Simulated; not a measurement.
# GaHCl₂ (singlet): one geometry, many settings at distance Cl1–Ga2 = 2.327 Å

What do other methods and options give for GaHCl₂ (singlet) at this geometry, and how long do they take?

The runs use an electronic-structure code, Gaussian basis; the settings change from run to run.

47 further runs of the same task are left out: 12 for a known fault of the program, 3 for a mislabelled method, 29 that didn't finish, 3 set aside as unsound or not needed.

## Step 1: The geometry

The geometry derives from a PBE0/def2-TZVP stationary point (not a proven minimum). One bond is set to the value named and the two fragments are kept rigid. No spin-orbit coupling is included. The filled d shell of Ga may be among the frozen orbitals whatever the setting's name suggests; the logs give the count.

4 atoms, charge 0, spin multiplicity 1.

Atoms are counted from 1 here; the program's logs count them from 0.

Bond lengths: Cl1–Ga2 2.327 Å, Ga2–Cl3 2.129 Å, Ga2–H4 1.545 Å. Angles: Cl1–Ga2–Cl3 115.3°, Cl1–Ga2–H4 122.3°, Cl3–Ga2–H4 122.3°.

As a file:

```
Cl    0.0000   -0.6592    1.9241
Ga    0.0000    0.5856   -0.0419
Cl    0.0000   -0.5531   -1.8405
H     0.0000    2.1308   -0.0419
```

## Step 2: BCCD(T)/cc-pVDZ

The input, in.yaml:

```yaml
crystal:
  periodic: [false, false, false]
  atoms:
    - {symbol: Cl, position_ang: [0.000000, -0.659157, 1.924148]}
    - {symbol: Ga, position_ang: [0.000000, 0.585589, -0.041948]}
    - {symbol: Cl, position_ang: [0.000000, -0.553059, -1.840460]}
    - {symbol: H, position_ang: [0.000000, 2.130755, -0.041948]}
basis:
  gaussian: {orbitals: cc-pVDZ, fitting: {mean_field: def2-universal-jkfit}}
magnetization: {spin_polarized: true, initial_magnetization: 0}
hamiltonian: {xc: {name: PBE0}}
correlation: {method: bccd_t, electrons: outside_noble_gas}
accuracy: high
scf: {lower_state_search: off}
```

Started as:

```console
$ dft run in.yaml --threads 1 --pin off --events-out ev --progress --plain --max-ram 2393MiB
```

The log of the run, cut to the lines that bear on the results:

```text
Functional definition: PBE0
  name "PBE0"
  cite "Adamo & Barone, J. Chem. Phys. 110, 6158 (1999) doi:10.1063/1.478522"
  cite "Perdew, Burke & Ernzerhof, Phys. Rev. Lett. 77, 3865 (1996) doi:10.1103/PhysRevLett.77.3865"
  parent pbe
[...]
540 factors; integrals over basis functions are off by at most 3.7e-1 eV
[...]
mean field -77426.50590932 eV, -2845.3716105970 hartree, gradient 6.6e-8 eV, S^2 0.000000; 0 other end points of the search recorded, 0 dependent functions left out
24 core orbitals not correlated: weight in the atoms' cores, before any rotation towards them, 0.987 or more for the frozen orbitals, at most 0.014 for the correlated occupied ones
reference -77359.09657699 eV, -2842.8943633254 hartree; 9, 9 occupied and 35, 35 virtual orbitals, 540 factors
second order -9.16163515 eV of doubles, -0.23716022 eV of singles
cycle   1  -9.83830931 eV  change   -4.5e-1 eV  update   7.2e-2
[...]
cycle  20  -10.06328248 eV  change  -7.1e-10 eV  update   2.1e-9
perturbative correction -0.22119620 eV, -0.0081288104 hartree
Total energy: -77369.38105567 eV, -2843.2723109459 hartree
Checks for a lower state left out: stability, starts, cluster_reference, orbital_swaps, neighbouring_geometries, increment
```

Run time: 16 s. Hardware: 1 thread of Intel Xeon at 2.50GHz, shared host.

From the report: ⟨S²⟩ of the determinant 0.000 (pure singlet: 0.00); correlation -10.2845 eV; largest double amplitude 0.03.

## Step 3: HF/cc-pVDZ

The input, in.yaml:

```yaml
crystal:
  periodic: [false, false, false]
  atoms:
    - {symbol: Cl, position_ang: [0.000000, -0.659157, 1.924148]}
    - {symbol: Ga, position_ang: [0.000000, 0.585589, -0.041948]}
    - {symbol: Cl, position_ang: [0.000000, -0.553059, -1.840460]}
    - {symbol: H, position_ang: [0.000000, 2.130755, -0.041948]}
basis:
  gaussian: {orbitals: cc-pVDZ}
magnetization: {spin_polarized: true, initial_magnetization: 0}
hamiltonian: {xc: hf}
accuracy: high
output: {orbitals: {seedname: orbitals}}
```

The command is unchanged.

The log of the run:

```text
Functional definition: HF
  name "HF"
  cite "Fock, Z. Phys. 61, 126 (1930) doi:10.1007/BF01340294"
  parent pbe
  exchange = exact_x
  correlation = 0
1464 factors; integrals over basis functions are off by at most 4.4e-9 eV
mean field evaluation 1: about -77358.2447 eV, gradient 1.3e1 eV
mean field evaluation 2: about -77358.2543 eV, gradient 1.3e1 eV
mean field evaluation 4: about -77359.6277 eV, gradient 9.1e-1 eV
mean field evaluation 8: about -77359.6400 eV, gradient 3.8e-4 eV
mean field -77359.63997176 eV, -2842.9143327149 hartree, gradient 9.5e-9 eV, S^2 0.000000; 0 other end points of the search recorded, 0 dependent functions left out
reference -77359.63997176 eV, -2842.9143327149 hartree; 33, 33 occupied and 35, 35 virtual orbitals, 1464 factors
Total energy: -77359.63997176 eV, -2842.9143327149 hartree
```

Run time: 10 s. Hardware: 1 thread of Intel Xeon at 2.50GHz, shared host.

From the report: ⟨S²⟩ of the determinant 0.000 (pure singlet: 0.00).

## Step 4: CCSDT/STO-3G

Edit in.yaml of step 3 so:

```diff
@@ -8,6 +8,5 @@
 basis:
-  gaussian: {orbitals: cc-pVDZ}
-magnetization: {spin_polarized: true, initial_magnetization: 0}
-hamiltonian: {xc: hf}
-accuracy: high
-output: {orbitals: {seedname: orbitals}}
+  gaussian: {orbitals: STO-3G, fitting: {mean_field: def2-universal-jkfit}}
+magnetization: {spin_polarized: false}
+hamiltonian: {xc: {name: r2SCAN}}
+correlation: {method: ccsdt, electrons: outside_noble_gas}
```

The command is unchanged.

The log of the run, cut to the lines that bear on the results:

```text
Functional definition: r2SCAN
  name "r2SCAN"
  cite "Furness, Kaplan, Ning, Perdew & Sun, J. Phys. Chem. Lett. 11, 8208 (2020) doi:10.1021/acs.jpclett.0c02405"
  cite "Furness, Kaplan, Ning, Perdew & Sun, J. Phys. Chem. Lett. 11, 9248 (2020) doi:10.1021/acs.jpclett.0c03077"
  parent r2scan
[...]
540 factors; integrals over basis functions are off by at most 1.6e-2 eV
[...]
mean field -76555.35855659 eV, -2813.3575358689 hartree, gradient 6.3e-6 eV, S^2 0.000000; 9 other end points of the search recorded, 0 dependent functions left out; unrestricted orbitals would lower it
unrestricted determinant -76483.92309466 eV, -2810.7323310637 hartree, S^2 0.0000
24 core orbitals not correlated, not the lowest: weight in the atoms' cores, before any rotation towards them, 0.614 or more for the frozen orbitals, at most 0.173 for the correlated occupied ones
reference -76481.79241094 eV, -2810.6540298813 hartree; 9, 9 occupied and 4, 4 virtual orbitals, 540 factors
second order -1.22356102 eV of doubles, -0.42128839 eV of singles
cycle   1  -1.52096133 eV  change    8.1e-2 eV  update   8.5e-2
[...]
cycle  13  -1.77153304 eV  change    9.6e-7 eV  update   1.3e-6
WARN: the method's energy lies above the unrestricted determinant's, so it is not that of the lowest state
Total energy: -76483.56394398 eV, -2810.7191325197 hartree
```

It took 39 s on 1 thread of Intel Xeon at 2.50GHz, shared host.

From the report: correlation -1.7715 eV; T1 0.021; largest double amplitude 0.04. The orbitals are Kohn-Sham ones, so correlation energy and T1 don't compare with those on Hartree-Fock orbitals. The report marks this result as in doubt.

## Step 5: BCCD(T) on UHF/STO-3G

The input, in.yaml:

```yaml
crystal:
  periodic: [false, false, false]
  atoms:
    - {symbol: Cl, position_ang: [0.000000, -0.659157, 1.924148]}
    - {symbol: Ga, position_ang: [0.000000, 0.585589, -0.041948]}
    - {symbol: Cl, position_ang: [0.000000, -0.553059, -1.840460]}
    - {symbol: H, position_ang: [0.000000, 2.130755, -0.041948]}
basis:
  gaussian: {orbitals: STO-3G}
magnetization: {spin_polarized: true, initial_magnetization: 0}
hamiltonian: {pseudopotentials: {relativity: none}}
correlation: {method: bccd_t, electrons: outside_noble_gas}
scf: {lower_state_search: full}
```

The command is unchanged.

The log of the run, cut to the lines that bear on the results:

```text
Functional definition: HF
  name "HF"
  cite "Fock, Z. Phys. 61, 126 (1930) doi:10.1007/BF01340294"
  parent pbe
[...]
384 factors; integrals over basis functions are off by at most 5.4e-5 eV
[...]
mean field -76485.07658352 eV, -2810.7747209974 hartree, gradient 4.5e-6 eV, S^2 1.024989; 23 other end points of the search recorded, 0 dependent functions left out
determinant -76485.07658352 eV, -2810.7747209974 hartree, with singles and doubles -76486.46339772 eV, -2810.8256854794 hartree
determinant -76485.03211366 eV, -2810.7730867603 hartree, with singles and doubles -76486.41149287 eV, -2810.8237780111 hartree
determinant -76485.02940731 eV, -2810.7729873038 hartree, with singles and doubles -76486.13534808 eV, -2810.8136298774 hartree
determinant -76485.00926124 eV, -2810.7722469492 hartree, with singles and doubles -76486.04487690 eV, -2810.8103051228 hartree
[...]
determinant -76485.02940731 eV, -2810.7729873038 hartree, with singles and doubles -76486.13559667 eV, -2810.8136390130 hartree
determinant -76485.00926124 eV, -2810.7722469492 hartree, with singles and doubles -76486.04508128 eV, -2810.8103126338 hartree
determinant -76484.97763838 eV, -2810.7710848305 hartree, with singles and doubles -76486.10579732 eV, -2810.8125439071 hartree
24 core orbitals not correlated, not the lowest: weight in the atoms' cores, before any rotation towards them, 0.301 or more for the frozen orbitals, at most 0.557 for the correlated occupied ones
reference -76485.07658352 eV, -2810.7747209974 hartree; 9, 9 occupied and 4, 4 virtual orbitals, 384 factors
second order -0.92640355 eV of doubles, -0.00000000 eV of singles
cycle   1  -1.38360892 eV  change    3.6e-3 eV  update   5.7e-3
[...]
cycle   7  -1.37944552 eV  change   -9.0e-6 eV  update   1.3e-5
perturbative correction -0.04016392 eV, -0.0014759969 hartree
Total energy: -76486.49619296 eV, -2810.8268906822 hartree
```

Wall time 53 s (1 thread of Intel Xeon at 2.50GHz, shared host).

From the report: ⟨S²⟩ of the determinant 1.025 (pure singlet: 0.00); correlation -1.4196 eV; largest double amplitude 0.07. The determinant is far from a pure spin state, so its energy mixes those of several spin states (harmless only where they are near-degenerate, as at dissociation).

## Step 6: All runs side by side

Where basis and cores are those of an earlier RCCSDT(Q)/cc-pVDZ run (-77369.6616 eV), and the state is the same kind, the miss against it is given. † marks a result that the program doubts.

| level | correlated | functions | energy (eV) | from RCCSDT(Q) (meV) | time |
| --- | --- | --- | --- | --- | --- |
| BCCD(T)/cc-pVDZ (on PBE0 orbitals) | outside noble gas | 68 | -77369.3811 | 280.5 | 16 s |
| HF/cc-pVDZ |  | 68 | -77359.6400 | 10021.6 | 10 s |
| CCSDT/STO-3G (on r2SCAN orbitals) † | outside noble gas | 37 | -76483.5639 |  | 39 s |
| BCCD(T) on UHF/STO-3G | outside noble gas | 37 | -76486.4962 |  | 53 s |

## Step 7: Results

| quantity | value |
| --- | --- |
| runs | 4 |
| quickest | HF/cc-pVDZ, 10 s |
| slowest | BCCD(T) on UHF/STO-3G, 53 s |

Total energies in different bases, with other cores or another treatment of relativity can't be set against each other. BCCD(T) on UHF/STO-3G took 5 times as long as HF/cc-pVDZ; the jobs differ in more than the method. Hartree-Fock, CASSCF and CASCI lack dynamic correlation by design. Cores frozen from Kohn-Sham orbitals shift the total energy.
